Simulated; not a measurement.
# BF₂H₄NSi: single points with varied inputs

Aim: run BF₂H₄NSi under a spread of inputs, and see what each costs and gives.

Method: the settings change from run to run; program: unnamed code, Gaussian basis.

### Step 1. The geometry

An earlier PBE0-D4 in a triple-zeta def2 set relaxation fixed the geometry.

SMILES `N[SiH2]B(F)F`, 9 atoms, charge 0, spin multiplicity 1.

Atoms are counted from 1 here; the program's logs count them from 0.

Bond lengths: N1–Si2 1.721 Å, N1–H6 1.008 Å, N1–H7 1.008 Å, Si2–B3 2.043 Å, Si2–H8 1.488 Å, Si2–H9 1.488 Å, B3–F4 1.323 Å, B3–F5 1.323 Å. Angles: Si2–N1–H6 119.4°, Si2–N1–H7 119.4°, H6–N1–H7 110.4°, N1–Si2–B3 116.7°, N1–Si2–H8 108.3°, N1–Si2–H9 108.3°, B3–Si2–H8 107.1°, B3–Si2–H9 107.1°, H8–Si2–H9 109.2°, Si2–B3–F4 121.7°, Si2–B3–F5 122.7°, F4–B3–F5 115.7°.

### Step 2. B97M-V/6-31G

This run has atoms shaken by 0.08 Å.

in.yaml

```yaml
crystal:
  periodic: [false, false, false]
  atoms:
    - {symbol: N, position_ang: [0.640101, 0.474057, 1.405198]}
    - {symbol: Si, position_ang: [0.266240, -0.624046, 0.176407]}
    - {symbol: B, position_ang: [-0.843047, 0.238831, -1.508493]}
    - {symbol: F, position_ang: [-1.086484, -0.266006, -2.318010]}
    - {symbol: F, position_ang: [-1.009988, 1.440187, -1.433884]}
    - {symbol: H, position_ang: [-0.069388, 0.777760, 2.074803]}
    - {symbol: H, position_ang: [1.387702, 1.288509, 1.450670]}
    - {symbol: H, position_ang: [1.373411, -1.243719, -0.542602]}
    - {symbol: H, position_ang: [-0.639306, -1.591009, 0.605375]}
basis:
  gaussian: {orbitals: 6-31G}
hamiltonian: {xc: {name: B97M-V}}
output: {forces: true}
```

Launch:

```sh
$ dft run in.yaml --threads 2 --pin off --events-out ev --progress --plain --max-ram 4352MiB
```

The program printed, cut to the lines that bear on the results:

```text
Functional definition: B97M-V
  name "B97M-V"
  cite "Mardirossian & Head-Gordon, J. Chem. Phys. 142, 074111 (2015) doi:10.1063/1.4907719"
  cite "Becke, J. Chem. Phys. 107, 8554 (1997) doi:10.1063/1.475007"
  cite "Vydrov & Van Voorhis, J. Chem. Phys. 133, 244103 (2010) doi:10.1063/1.3521275"
  # Of w^i u^j: cxij and so on, Table III.
[...]
  gx(w, u) = cx00 + cx01*u + cx02*u^2 + (cx10 + cx11*u)*w
  gss(w, u) = css00 + css02*u^2 + css10*w + (css32*w^3 + css42*w^4)*u^2
  gos(w, u) = cos00 + cos01*u + cos03*u^3 + cos10*w + cos32*w^3*u^2
[...]
      + integral(e_c_pw_mod_opposite_spin*gos(b97_w_opposite, b97_u_opposite)) + vv10(b, c)
677 factors; integrals over basis functions are off by at most 2.2e-4 eV
[...]
mean field -15531.03349881 eV, -570.7549537688 hartree, gradient 5.8e-5 eV, S^2 0.000000; 0 other end points of the search recorded, 0 dependent functions left out
[...]
reference -15531.03354355 eV, -570.7549554127 hartree; 24, 24 occupied and 33, 33 virtual orbitals, 677 factors
Total energy: -15531.03354355 eV, -570.7549554127 hartree
Atom 0 at     0.640101     0.474057     1.405198 Å, force     2.294406     4.621574     2.920499 eV/Å
Atom 1 at     0.266240    -0.624046     0.176407 Å, force    -1.053614     1.384516    -3.942852 eV/Å
Atom 2 at    -0.843047     0.238831    -1.508493 Å, force    14.741875    15.816066    40.668856 eV/Å
Atom 3 at    -1.086484    -0.266006    -2.318010 Å, force   -12.525623   -26.835501   -41.205570 eV/Å
Atom 4 at    -1.009988     1.440187    -1.433884 Å, force    -1.523257    10.881483     1.297876 eV/Å
Atom 5 at    -0.069388     0.777760     2.074803 Å, force     0.186974    -0.642857    -0.350030 eV/Å
Atom 6 at     1.387702     1.288509     1.450670 Å, force    -1.932892    -2.911569    -0.736415 eV/Å
Atom 7 at     1.373411    -1.243719    -0.542602 Å, force     1.016524    -0.462978     0.093952 eV/Å
Atom 8 at    -0.639306    -1.591009     0.605375 Å, force    -1.204393    -1.850733     1.253684 eV/Å
Dipole moment:    -0.060128     0.116484     0.025003 e Å
```

Wall time 1.6 s (2 threads of AMD EPYC 9R45, shared host).

Largest force 50.744 eV/Å, dipole 0.64 D.

### Step 3. wB97X-V/6-31++G**

This run has atoms shaken by 0.08 Å.

in.yaml

```yaml
crystal:
  periodic: [false, false, false]
  atoms:
    - {symbol: N, position_ang: [0.624572, 0.384457, 1.463972]}
    - {symbol: Si, position_ang: [0.231997, -0.677223, 0.054190]}
    - {symbol: B, position_ang: [-0.752321, 0.179287, -1.467069]}
    - {symbol: F, position_ang: [-0.973098, -0.493373, -2.439240]}
    - {symbol: F, position_ang: [-0.937552, 1.391020, -1.391677]}
    - {symbol: H, position_ang: [-0.038744, 0.929391, 2.044080]}
    - {symbol: H, position_ang: [1.293017, 1.159602, 1.340387]}
    - {symbol: H, position_ang: [1.515001, -1.289730, -0.450684]}
    - {symbol: H, position_ang: [-0.652489, -1.840614, 0.768945]}
basis:
  gaussian: {orbitals: "6-31++G**"}
hamiltonian: {xc: {name: wB97X-V}}
output: {forces: true}
```

Launched as before.

The program printed, cut to the lines that bear on the results:

```text
Functional definition: wB97X-V
  name "wB97X-V"
  cite "Mardirossian & Head-Gordon, Phys. Chem. Chem. Phys. 16, 9904 (2014) doi:10.1039/C3CP54374A"
  cite "Becke, J. Chem. Phys. 107, 8554 (1997) doi:10.1063/1.475007"
  cite "Vydrov & Van Voorhis, J. Chem. Phys. 133, 244103 (2010) doi:10.1063/1.3521275"
[...]
      + integral(e_c_pw_opposite_spin*poly(b97_u_opposite, cos0, cos1)) + vv10(b, c)
1059 factors; integrals over basis functions are off by at most 1.1e-3 eV
303 factors; integrals over basis functions are off by at most 1.6e-5 eV
[...]
mean field -15541.34859229 eV, -571.1340264621 hartree, gradient 7.0e-5 eV, S^2 0.000000; 0 other end points of the search recorded, 0 dependent functions left out
[...]
reference -15541.34858834 eV, -571.1340263171 hartree; 24, 24 occupied and 99, 99 virtual orbitals, 1059 factors
Total energy: -15541.34858834 eV, -571.1340263171 hartree
Atom 0 at     0.624572     0.384457     1.463972 Å, force     0.195241     1.496513    -0.134003 eV/Å
Atom 1 at     0.231997    -0.677223     0.054190 Å, force    -0.513701    -1.076705     2.924060 eV/Å
Atom 2 at    -0.752321     0.179287    -1.467069 Å, force     3.357654    -1.857591     6.741646 eV/Å
Atom 3 at    -0.973098    -0.493373    -2.439240 Å, force    -2.120753    -4.298962    -7.338668 eV/Å
Atom 4 at    -0.937552     1.391020    -1.391677 Å, force    -1.542502     6.583752    -0.222708 eV/Å
Atom 5 at    -0.038744     0.929391     2.044080 Å, force    -0.367898    -1.359530    -0.588848 eV/Å
Atom 6 at     1.293017     1.159602     1.340387 Å, force     0.294501    -0.919475    -0.524742 eV/Å
Atom 7 at     1.515001    -1.289730    -0.450684 Å, force    -0.283103     0.213595     0.184511 eV/Å
Atom 8 at    -0.652489    -1.840614     0.768945 Å, force     0.980562     1.218403    -1.041248 eV/Å
Dipole moment:    -0.074603     0.286826    -0.136601 e Å
```

Wall time 3.7 s (2 threads of AMD EPYC 9R45, shared host); peak memory 0.35 GiB.

Largest force 8.766 eV/Å, dipole 1.57 D.

### Step 4. wB97X/def2-mTZVP

Set apart from the defaults: multiplicity 3, relativity set to scalar, high accuracy.

in.yaml

```yaml
crystal:
  periodic: [false, false, false]
  atoms:
    - {symbol: N, position_ang: [0.648963, 0.424821, 1.461062]}
    - {symbol: Si, position_ang: [0.231936, -0.628180, 0.164894]}
    - {symbol: B, position_ang: [-0.749392, 0.208470, -1.419844]}
    - {symbol: F, position_ang: [-1.122355, -0.512348, -2.464614]}
    - {symbol: F, position_ang: [-1.052631, 1.495048, -1.473948]}
    - {symbol: H, position_ang: [-0.078689, 0.789909, 2.054830]}
    - {symbol: H, position_ang: [1.369977, 1.115332, 1.324678]}
    - {symbol: H, position_ang: [1.483566, -1.233684, -0.366306]}
    - {symbol: H, position_ang: [-0.642975, -1.705668, 0.702148]}
basis:
  gaussian: {orbitals: def2-mTZVP}
magnetization: {spin_polarized: true, initial_magnetization: 2}
hamiltonian: {xc: {name: wB97X}, pseudopotentials: {relativity: scalar}}
accuracy: high
```

The command is unchanged.

The program printed, cut to the lines that bear on the results:

```text
Functional definition: wB97X
  name "wB97X"
  cite "Chai & Head-Gordon, J. Chem. Phys. 128, 084106 (2008) doi:10.1063/1.2834918"
  cite "Becke, J. Chem. Phys. 107, 8554 (1997) doi:10.1063/1.475007"
[...]
  # The coefficients of nought are those of the uniform gas.
[...]
      + exact_x_lr(omega)
[...]
      + integral(e_c_pw_opposite_spin*poly(b97_u_opposite, 1, cos1, cos2, cos3, cos4))
2221 factors; integrals over basis functions are off by at most 9.7e-9 eV
420 factors; integrals over basis functions are off by at most 2.4e-9 eV
[...]
mean field -15562.73108412 eV, -571.9198185435 hartree, gradient 5.6e-8 eV, S^2 2.011012; 2 other end points of the search recorded, 0 dependent functions left out
reference -15562.73108124 eV, -571.9198184375 hartree; 25, 23 occupied and 85, 87 virtual orbitals, 2221 factors
Total energy: -15562.73108124 eV, -571.9198184375 hartree
Relativity: scalar
```

Wall time 13 s (2 threads of AMD EPYC 9R45, shared host); peak memory 1.1 GiB.

⟨S²⟩ 2.011.

### Step 5. PBE0-DH/def2-SVP

Options: multiplicity 3, density fitting with cc-pVTZ-jkfit, finite nuclei, a point charge of 2.00 e beside it.

Changes to in.yaml since step 4:

```diff
@@ -13,5 +13,4 @@
 basis:
-  gaussian: {orbitals: def2-mTZVP}
+  gaussian: {orbitals: def2-SVP, fitting: {mean_field: cc-pVTZ-jkfit}, nuclear_model: gaussian, point_charges: [{charge: 2.00, position_ang: [4.330, 0.120, -0.045]}]}
 magnetization: {spin_polarized: true, initial_magnetization: 2}
-hamiltonian: {xc: {name: wB97X}, pseudopotentials: {relativity: scalar}}
-accuracy: high
+hamiltonian: {xc: {name: PBE0-DH}}
```

The command is unchanged.

The program printed, cut to the lines that bear on the results:

```text
Functional definition: PBE0-DH
  name "PBE0-DH"
  cite "Brémond & Adamo, J. Chem. Phys. 135, 024106 (2011) doi:10.1063/1.3604569"
  cite "Perdew, Burke & Ernzerhof, Phys. Rev. Lett. 77, 3865 (1996) doi:10.1103/PhysRevLett.77.3865"
[...]
557 factors; integrals over basis functions are off by at most 1.1e-1 eV
[...]
mean field -15517.59112769 eV, -570.2609557416 hartree, gradient 2.6e-6 eV, S^2 2.011132; 4 other end points of the search recorded, 0 dependent functions left out
9 core orbitals not correlated: weight in the atoms' cores, before any rotation towards them, 1.000 or more for the frozen orbitals, at most 0.000 for the correlated occupied ones
reference -15517.59114653 eV, -570.2609564341 hartree; 16, 14 occupied and 69, 71 virtual orbitals, 557 factors
second order -24.05446606 eV of doubles, -0.00000000 eV of singles
Total energy: -15520.59795479 eV, -570.3714545994 hartree
```

Run time: 2.7 s. Hardware: 2 threads of AMD EPYC 9R45, shared host; peak memory 0.25 GiB.

⟨S²⟩ 2.011.

### Step 6. RPBE/aug-cc-pVTZ

This run has charge -1, multiplicity 2, finite nuclei.

Changes to in.yaml since step 5:

```diff
@@ -13,4 +13,5 @@
 basis:
-  gaussian: {orbitals: def2-SVP, fitting: {mean_field: cc-pVTZ-jkfit}, nuclear_model: gaussian, point_charges: [{charge: 2.00, position_ang: [4.330, 0.120, -0.045]}]}
-magnetization: {spin_polarized: true, initial_magnetization: 2}
-hamiltonian: {xc: {name: PBE0-DH}}
+  gaussian: {orbitals: aug-cc-pVTZ, nuclear_model: gaussian}
+total_charge: -1
+magnetization: {spin_polarized: true, initial_magnetization: 1}
+hamiltonian: {xc: {name: RPBE}}
```

Same command.

The program printed, cut to the lines that bear on the results:

```text
Functional definition: RPBE
  name "RPBE"
  cite "Hammer, Hansen & Nørskov, Phys. Rev. B 59, 7413 (1999) doi:10.1103/PhysRevB.59.7413"
  cite "Perdew, Burke & Ernzerhof, Phys. Rev. Lett. 77, 3865 (1996) doi:10.1103/PhysRevLett.77.3865"
[...]
1442 factors; their error is unknown
[...]
mean field -15548.13837689 eV, -571.3835464440 hartree, gradient 3.6e-6 eV, S^2 0.750351; 10 other end points of the search recorded, 0 dependent functions left out
reference -15548.13841939 eV, -571.3835480059 hartree; 25, 24 occupied and 301, 302 virtual orbitals, 1442 factors
Total energy: -15548.13841939 eV, -571.3835480059 hartree
```

Run time: 27 s. Hardware: 2 threads of AMD EPYC 9R45, shared host; peak memory 1.5 GiB.

⟨S²⟩ 0.750.

### Step 7. rPW86-PBE/def2-TZVP

This run has coordinates scaled by 0.96.

in.yaml

```yaml
crystal:
  periodic: [false, false, false]
  atoms:
    - {symbol: N, position_ang: [0.623004, 0.407829, 1.402620]}
    - {symbol: Si, position_ang: [0.222658, -0.603053, 0.158298]}
    - {symbol: B, position_ang: [-0.719416, 0.200132, -1.363050]}
    - {symbol: F, position_ang: [-1.077460, -0.491854, -2.366030]}
    - {symbol: F, position_ang: [-1.010526, 1.435246, -1.414990]}
    - {symbol: H, position_ang: [-0.075541, 0.758313, 1.972637]}
    - {symbol: H, position_ang: [1.315178, 1.070718, 1.271691]}
    - {symbol: H, position_ang: [1.424223, -1.184337, -0.351654]}
    - {symbol: H, position_ang: [-0.617256, -1.637441, 0.674062]}
basis:
  gaussian: {orbitals: def2-TZVP}
hamiltonian: {xc: {name: rPW86-PBE}}
```

The command is unchanged.

The program printed:

```text
Functional definition: rPW86-PBE
  name "rPW86-PBE"
  cite "Murray, Lee & Langreth, J. Chem. Theory Comput. 5, 2754 (2009) doi:10.1021/ct900365q"
  cite "Perdew, Burke & Ernzerhof, Phys. Rev. Lett. 77, 3865 (1996) doi:10.1103/PhysRevLett.77.3865"
  parent pbe
  exchange = rpw86_x
  correlation = pbe_c
1064 factors; their error is unknown
mean field evaluation 1: about -15558.5383 eV, gradient 8.7e1 eV
mean field evaluation 2: about -15494.1238 eV, gradient 1.5e2 eV
mean field evaluation 4: about -15570.7309 eV, gradient 1.5e1 eV
mean field evaluation 8: about -15571.1213 eV, gradient 3.0e-1 eV
mean field evaluation 16: about -15571.1068 eV, gradient 8.5e-5 eV
mean field -15571.10676445 eV, -572.2276191185 hartree, gradient 1.9e-5 eV, S^2 0.000000; 0 other end points of the search recorded, 0 dependent functions left out
reference -15571.10688224 eV, -572.2276234471 hartree; 24, 24 occupied and 161, 161 virtual orbitals, 1064 factors
Total energy: -15571.10688224 eV, -572.2276234471 hartree
```

Wall time 1.8 s (2 threads of AMD EPYC 9R45, shared host); peak memory 0.25 GiB.

### Step 8. r2SCAN0/6-31G

Options: multiplicity 3, density fitting with cc-pVTZ-jkfit, a grid of angular degree 23, D3(BJ) with three-body dispersion, high accuracy.

in.yaml

```yaml
crystal:
  periodic: [false, false, false]
  atoms:
    - {symbol: N, position_ang: [0.648963, 0.424821, 1.461062]}
    - {symbol: Si, position_ang: [0.231936, -0.628180, 0.164894]}
    - {symbol: B, position_ang: [-0.749392, 0.208470, -1.419844]}
    - {symbol: F, position_ang: [-1.122355, -0.512348, -2.464614]}
    - {symbol: F, position_ang: [-1.052631, 1.495048, -1.473948]}
    - {symbol: H, position_ang: [-0.078689, 0.789909, 2.054830]}
    - {symbol: H, position_ang: [1.369977, 1.115332, 1.324678]}
    - {symbol: H, position_ang: [1.483566, -1.233684, -0.366306]}
    - {symbol: H, position_ang: [-0.642975, -1.705668, 0.702148]}
basis:
  gaussian: {orbitals: 6-31G, fitting: {mean_field: cc-pVTZ-jkfit}, final_grid: {core_spheres: 8, valence_spheres: 7, degree: 23}}
magnetization: {spin_polarized: true, initial_magnetization: 2}
hamiltonian: {xc: {name: r2SCAN0}, dispersion: d3bjatm}
accuracy: high
output: {forces: true}
```

The command is unchanged.

The program printed, cut to the lines that bear on the results:

```text
Functional definition: r2SCAN0
  name "r2SCAN0"
  cite "Bursch, Neugebauer, Ehlert & Grimme, J. Chem. Phys. 156, 134105 (2022) doi:10.1063/5.0086040"
  cite "Furness, Kaplan, Ning, Perdew & Sun, J. Phys. Chem. Lett. 11, 8208 (2020) doi:10.1021/acs.jpclett.0c02405"
  cite "Furness, Kaplan, Ning, Perdew & Sun, J. Phys. Chem. Lett. 11, 9248 (2020) doi:10.1021/acs.jpclett.0c03077"
  parent r2scan
[...]
557 factors; integrals over basis functions are off by at most 4.2e-3 eV
[...]
mean field -15532.38518783 eV, -570.8046274239 hartree, gradient 4.9e-8 eV, S^2 2.015427; 2 other end points of the search recorded, 0 dependent functions left out
[...]
reference -15532.38518946 eV, -570.8046274837 hartree; 25, 23 occupied and 32, 34 virtual orbitals, 557 factors
Total energy: -15532.43506718 eV, -570.8064604562 hartree
Atom 0 at     0.648963     0.424821     1.461062 Å, force    -0.318428     1.449498    -0.000551 eV/Å
Atom 1 at     0.231936    -0.628180     0.164894 Å, force    -0.403768    -1.118626    -1.270177 eV/Å
Atom 2 at    -0.749392     0.208470    -1.419844 Å, force     0.855139    -0.212099     1.628659 eV/Å
Atom 3 at    -1.122355    -0.512348    -2.464614 Å, force    -0.520430    -2.770229    -2.198380 eV/Å
Atom 4 at    -1.052631     1.495048    -1.473948 Å, force    -0.454361     3.672125     0.648558 eV/Å
Atom 5 at    -0.078689     0.789909     2.054830 Å, force    -0.048755    -0.218005     0.426953 eV/Å
Atom 6 at     1.369977     1.115332     1.324678 Å, force     0.435399    -0.107668     0.189891 eV/Å
Atom 7 at     1.483566    -1.233684    -0.366306 Å, force     0.541157    -0.277632     0.140303 eV/Å
Atom 8 at    -0.642975    -1.705668     0.702148 Å, force    -0.085953    -0.417366     0.434744 eV/Å
Dipole moment:     0.535878     0.105987     1.112084 e Å
```

Wall time 0.85 s (2 threads of AMD EPYC 9R45, shared host).

Largest force 3.757 eV/Å, dipole 5.95 D, ⟨S²⟩ 2.015.

### Step 9. SPW92/aug-cc-pVDZ

Options: charge +1, multiplicity 2, a grid of angular degree 23.

Changes to in.yaml since step 8:

```diff
@@ -13,6 +13,5 @@
 basis:
-  gaussian: {orbitals: 6-31G, fitting: {mean_field: cc-pVTZ-jkfit}, final_grid: {core_spheres: 8, valence_spheres: 7, degree: 23}}
-magnetization: {spin_polarized: true, initial_magnetization: 2}
-hamiltonian: {xc: {name: r2SCAN0}, dispersion: d3bjatm}
-accuracy: high
-output: {forces: true}
+  gaussian: {orbitals: aug-cc-pVDZ, final_grid: {core_spheres: 8, valence_spheres: 7, degree: 23}}
+total_charge: 1
+magnetization: {spin_polarized: true, initial_magnetization: 1}
+hamiltonian: {xc: {name: SPW92}}
```

The command is unchanged.

The program printed:

```text
Functional definition: SPW92
  name "SPW92"
  cite "Dirac, Proc. Camb. Phil. Soc. 26, 376 (1930) doi:10.1017/S0305004100016108"
  cite "Slater, Phys. Rev. 81, 385 (1951) doi:10.1103/PhysRev.81.385"
  cite "Perdew & Wang, Phys. Rev. B 45, 13244 (1992) doi:10.1103/PhysRevB.45.13244"
  exchange = slater_x
  correlation = pw_c
1386 factors; their error is unknown
mean field evaluation 1: about -15426.2147 eV, gradient 7.8e1 eV
mean field evaluation 2: about -15310.1533 eV, gradient 1.7e2 eV
mean field evaluation 4: about -15448.3885 eV, gradient 2.3e1 eV
mean field evaluation 8: about -15450.9381 eV, gradient 1.4e0 eV
mean field evaluation 16: about -15450.8870 eV, gradient 1.9e-3 eV
mean field -15450.88700825 eV, -567.8096245657 hartree, gradient 1.7e-5 eV, S^2 0.752207; 1 other end points of the search recorded, 0 dependent functions left out
reference -15450.88706920 eV, -567.8096268057 hartree; 24, 23 occupied and 131, 132 virtual orbitals, 1386 factors
Total energy: -15450.88706920 eV, -567.8096268057 hartree
```

Wall time 0.8 s (2 threads of AMD EPYC 9R45, shared host).

⟨S²⟩ 0.752.

### Step 10. SVWN5/def2-SVP

Options: unrestricted orbitals, density fitting with def2-universal-jkfit, a grid of angular degree 23.

Changes to in.yaml since step 9:

```diff
@@ -13,5 +13,4 @@
 basis:
-  gaussian: {orbitals: aug-cc-pVDZ, final_grid: {core_spheres: 8, valence_spheres: 7, degree: 23}}
-total_charge: 1
-magnetization: {spin_polarized: true, initial_magnetization: 1}
-hamiltonian: {xc: {name: SPW92}}
+  gaussian: {orbitals: def2-SVP, fitting: {mean_field: def2-universal-jkfit}, final_grid: {core_spheres: 8, valence_spheres: 7, degree: 23}}
+magnetization: {spin_polarized: true, initial_magnetization: 0}
+hamiltonian: {xc: {name: SVWN5}}
```

Same command.

The program printed:

```text
Functional definition: SVWN5
  name "SVWN5"
  cite "Dirac, Proc. Camb. Phil. Soc. 26, 376 (1930) doi:10.1017/S0305004100016108"
  cite "Slater, Phys. Rev. 81, 385 (1951) doi:10.1103/PhysRev.81.385"
  cite "Vosko, Wilk & Nusair, Can. J. Phys. 58, 1200 (1980) doi:10.1139/p80-159"
  exchange = slater_x
  correlation = vwn5_c
506 factors; integrals over basis functions are off by at most 3.4e-1 eV
mean field evaluation 1: about -15443.1544 eV, gradient 4.7e1 eV
mean field evaluation 2: about -15378.7207 eV, gradient 9.5e1 eV
mean field evaluation 4: about -15451.3695 eV, gradient 9.5e0 eV
mean field evaluation 8: about -15451.7703 eV, gradient 1.7e-1 eV
mean field evaluation 16: about -15451.7715 eV, gradient 3.1e-5 eV
mean field -15451.77145282 eV, -567.8421273043 hartree, gradient 3.1e-5 eV, S^2 0.000000; 0 other end points of the search recorded, 0 dependent functions left out
reference -15451.77148539 eV, -567.8421285011 hartree; 24, 24 occupied and 70, 70 virtual orbitals, 506 factors
Total energy: -15451.77148539 eV, -567.8421285011 hartree
```

Run time: 0.25 s. Hardware: 2 threads of AMD EPYC 9R45, shared host.

⟨S²⟩ 0.000.

### Step 11. All runs side by side

```
              level  charge  multiplicity               geometry  functions  energy (eV)    time
       B97M-V/6-31G       0             1                 shaken         57   -15531.034   1.6 s
  wB97X-V/6-31++G**       0             1                 shaken        123   -15541.349   3.7 s
   wB97X/def2-mTZVP       0             3                relaxed        110   -15562.731    13 s
   PBE0-DH/def2-SVP       0             3  relaxed, point charge         94   -15520.598   2.7 s
   RPBE/aug-cc-pVTZ      -1             2                relaxed        326   -15548.138    27 s
rPW86-PBE/def2-TZVP       0             1                 scaled        185   -15571.107   1.8 s
      r2SCAN0/6-31G       0             3                relaxed         57   -15532.435  0.85 s
  SPW92/aug-cc-pVDZ       1             2                relaxed        155   -15450.887   0.8 s
     SVWN5/def2-SVP       0             1                relaxed         94   -15451.771  0.25 s
```

### Step 12. Outcome

| quantity | value |
| --- | --- |
| runs | 9 |
| quickest | SVWN5/def2-SVP, 0.25 s |
| slowest | RPBE/aug-cc-pVTZ, 27 s |

**Reading.** The runs differ in state or geometry as well as level, so their energies can't be set against each other. RPBE/aug-cc-pVTZ took 106 times as long as SVWN5/def2-SVP. The jobs differ in tasks and options as well as level.
